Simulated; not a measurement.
# The first electron to leave Co⁸⁺

Co⁸⁺ stands in [Ar] 3d1. From which sub-shell is an electron easiest to take? Each removal is a run of its own. The parent's configuration is the lowest that an earlier search found at this level.

Method: scalar-relativistic Kohn-Sham, LDA (Slater exchange, Perdew-Wang correlation), spin-polarised, spherical densities, finite nucleus; open shells are filled with parallel spins first. Code: a radial shooting solver on a logarithmic mesh, Libxc functionals.

**Experimental background.**

NIST reports: ionisation energy of Co⁸⁺ 186.14 ± 0.25 eV.

The runs below are set against these values where they give the same quantity.

### Step 1. Starting point

| Property | Result |
| --- | --- |
| element | cobalt (Z = 27) |
| charge | +8 |
| electrons | 19 |
| configuration | [Ar] 3d1 |
| nuclear rms radius | 3.7875 fm |

The outer shells:

Co⁸⁺
```
[Ar] core
3d [↑ ][  ][  ][  ][  ]
```

In the logs a row gives level, spin channel, occupation and eigenvalue; Etot, Ekin, Encl (electron-nucleus), Eh (Hartree) and Exc are energies, all in hartree; err is the last residual, it the number of iterations.

### Step 2. The parent, Co⁸⁺

From an earlier run at this level the parent has E = -1369.408213 hartree and these outer levels (eV):

| level | occupation | energy (eV) |
| --- | --- | --- |
| 2p up | 3 | -959.09 |
| 2p down | 3 | -958.31 |
| 3s up | 1 | -269.41 |
| 3s down | 1 | -267.69 |
| 3p up | 3 | -231.43 |
| 3p down | 3 | -229.73 |
| 3d up | 1 | -171.66 |
| 3d down | 0 | -169.87 |

### Step 3. Remove 3d: [Ar]

The run's settings:

```text
Z 27
configuration [Ar]
relativity scalar-relativistic
functional lda,pw
spin polarised
nucleus finite rms 3.7875 fm
c 137.035999084
```

Standard output:

```text
1s      1   1.0000        -286.59238056
2s      1   1.0000         -41.33168295
2p      1   3.0000         -36.63535377
3s      1   1.0000         -10.98969815
3p      1   3.0000          -9.58746410
1s      2   1.0000        -286.59238056
2s      2   1.0000         -41.33168295
2p      2   3.0000         -36.63535377
3s      2   1.0000         -10.98969815
3p      2   3.0000          -9.58746410
Etot -1362.5547905696806
Ekin 1380.3410032840588
Encl -3116.5542429272527
Eh 423.6331007748788
Exc -49.9746517013655
err 3.3919990427151614e-09
it 13
```

E − E(parent) = 186.49 eV.

### Step 4. Remove 3p: [Ne] 3s2 3p5 3d1

Input: that of step 3 with these lines changed.

```diff
@@ -1,3 +1,3 @@
 Z 27
-configuration [Ar]
+configuration [Ne] 3s2 3p5 3d1
 relativity scalar-relativistic
```

Standard output:

```text
1s      1   1.0000        -286.73373927
2s      1   1.0000         -41.32634418
2p      1   3.0000         -36.64583289
3s      1   1.0000         -11.04070793
3p      1   3.0000          -9.63937076
3d      1   1.0000          -7.44893778
1s      2   1.0000        -286.70661386
2s      2   1.0000         -41.26130515
2p      2   3.0000         -36.58409203
3s      2   1.0000         -10.89513438
3p      2   2.0000          -9.49530408
3d      2   0.0000          -7.30696430
Etot -1360.4427034634969
Ekin 1378.1861096391526
Encl -3112.337067846419
Eh 423.67341482986546
Exc -49.96516008609617
err 3.2195087640303218e-09
it 13
```

E − E(parent) = 243.96 eV.

### Step 5. Remove 3s: [Ne] 3s1 3p6 3d1

The run's settings:

```text
Z 27
configuration [Ne] 3s1 3p6 3d1
relativity scalar-relativistic
functional lda,pw
spin polarised
nucleus finite rms 3.7875 fm
c 137.035999084
```

Standard output:

```text
1s      1   1.0000        -286.71446417
2s      1   1.0000         -41.32681200
2p      1   3.0000         -36.63680239
3s      1   1.0000         -11.04709695
3p      1   3.0000          -9.64421307
3d      1   1.0000          -7.45519789
1s      2   1.0000        -286.68248854
2s      2   1.0000         -41.25749382
2p      2   3.0000         -36.57770062
3s      2   0.0000         -10.89833388
3p      2   3.0000          -9.49886832
3d      2   0.0000          -7.31236635
Etot -1359.0428906217844
Ekin 1376.6901508740439
Encl -3109.513065160313
Eh 423.7205116806723
Exc -49.9404880161874
err 3.444572826260338e-09
it 13
```

E − E(parent) = 282.05 eV.

### Step 6. Remove 2p: [He] 2s2 2p5 3s2 3p6 3d1

The run's settings:

```text
Z 27
configuration [He] 2s2 2p5 3s2 3p6 3d1
relativity scalar-relativistic
functional lda,pw
spin polarised
nucleus finite rms 3.7875 fm
c 137.035999084
```

Standard output:

```text
1s      1   1.0000        -289.52345761
2s      1   1.0000         -42.93807426
2p      1   3.0000         -38.48730714
3s      1   1.0000         -11.30401215
3p      1   3.0000          -9.91953071
3d      1   1.0000          -7.74047464
1s      2   1.0000        -289.35190910
2s      2   1.0000         -42.65288454
2p      2   2.0000         -38.16906298
3s      2   1.0000         -11.20766983
3p      2   3.0000          -9.82001164
3d      2   0.0000          -7.63162482
Etot -1332.7337617574883
Ekin 1350.3483906111496
Encl -3037.5761317089446
Eh 402.6369918075388
Exc -48.14301246723215
err 3.615695815777058e-09
it 13
```

E − E(parent) = 997.96 eV.

### Step 7. All runs together

| case | final configuration | Δ-SCF (eV) | −ε of the level emptied (eV) |
| --- | --- | --- | --- |
| remove 3d | [Ar] | 186.49 | 171.66 |
| remove 3p | [Ne] 3s2 3p5 3d1 | 243.96 | 229.73 |
| remove 3s | [Ne] 3s1 3p6 3d1 | 282.05 | 267.69 |
| remove 2p | [He] 2s2 2p5 3s2 3p6 3d1 | 997.96 | 958.31 |

Removal from 3d costs least (186.49 eV), ahead of 3p (243.96 eV). 3d is also the highest occupied level of the parent. NIST lists 186.1 eV (measured), between the same two configurations. Open shells are spherical and high-spin; term and fine-structure splittings are not resolved.

Timing: 5 timed runs behind this needed 0.13 to 0.22 s of wall time each (median 0.15 s), on one thread (processor not recorded).
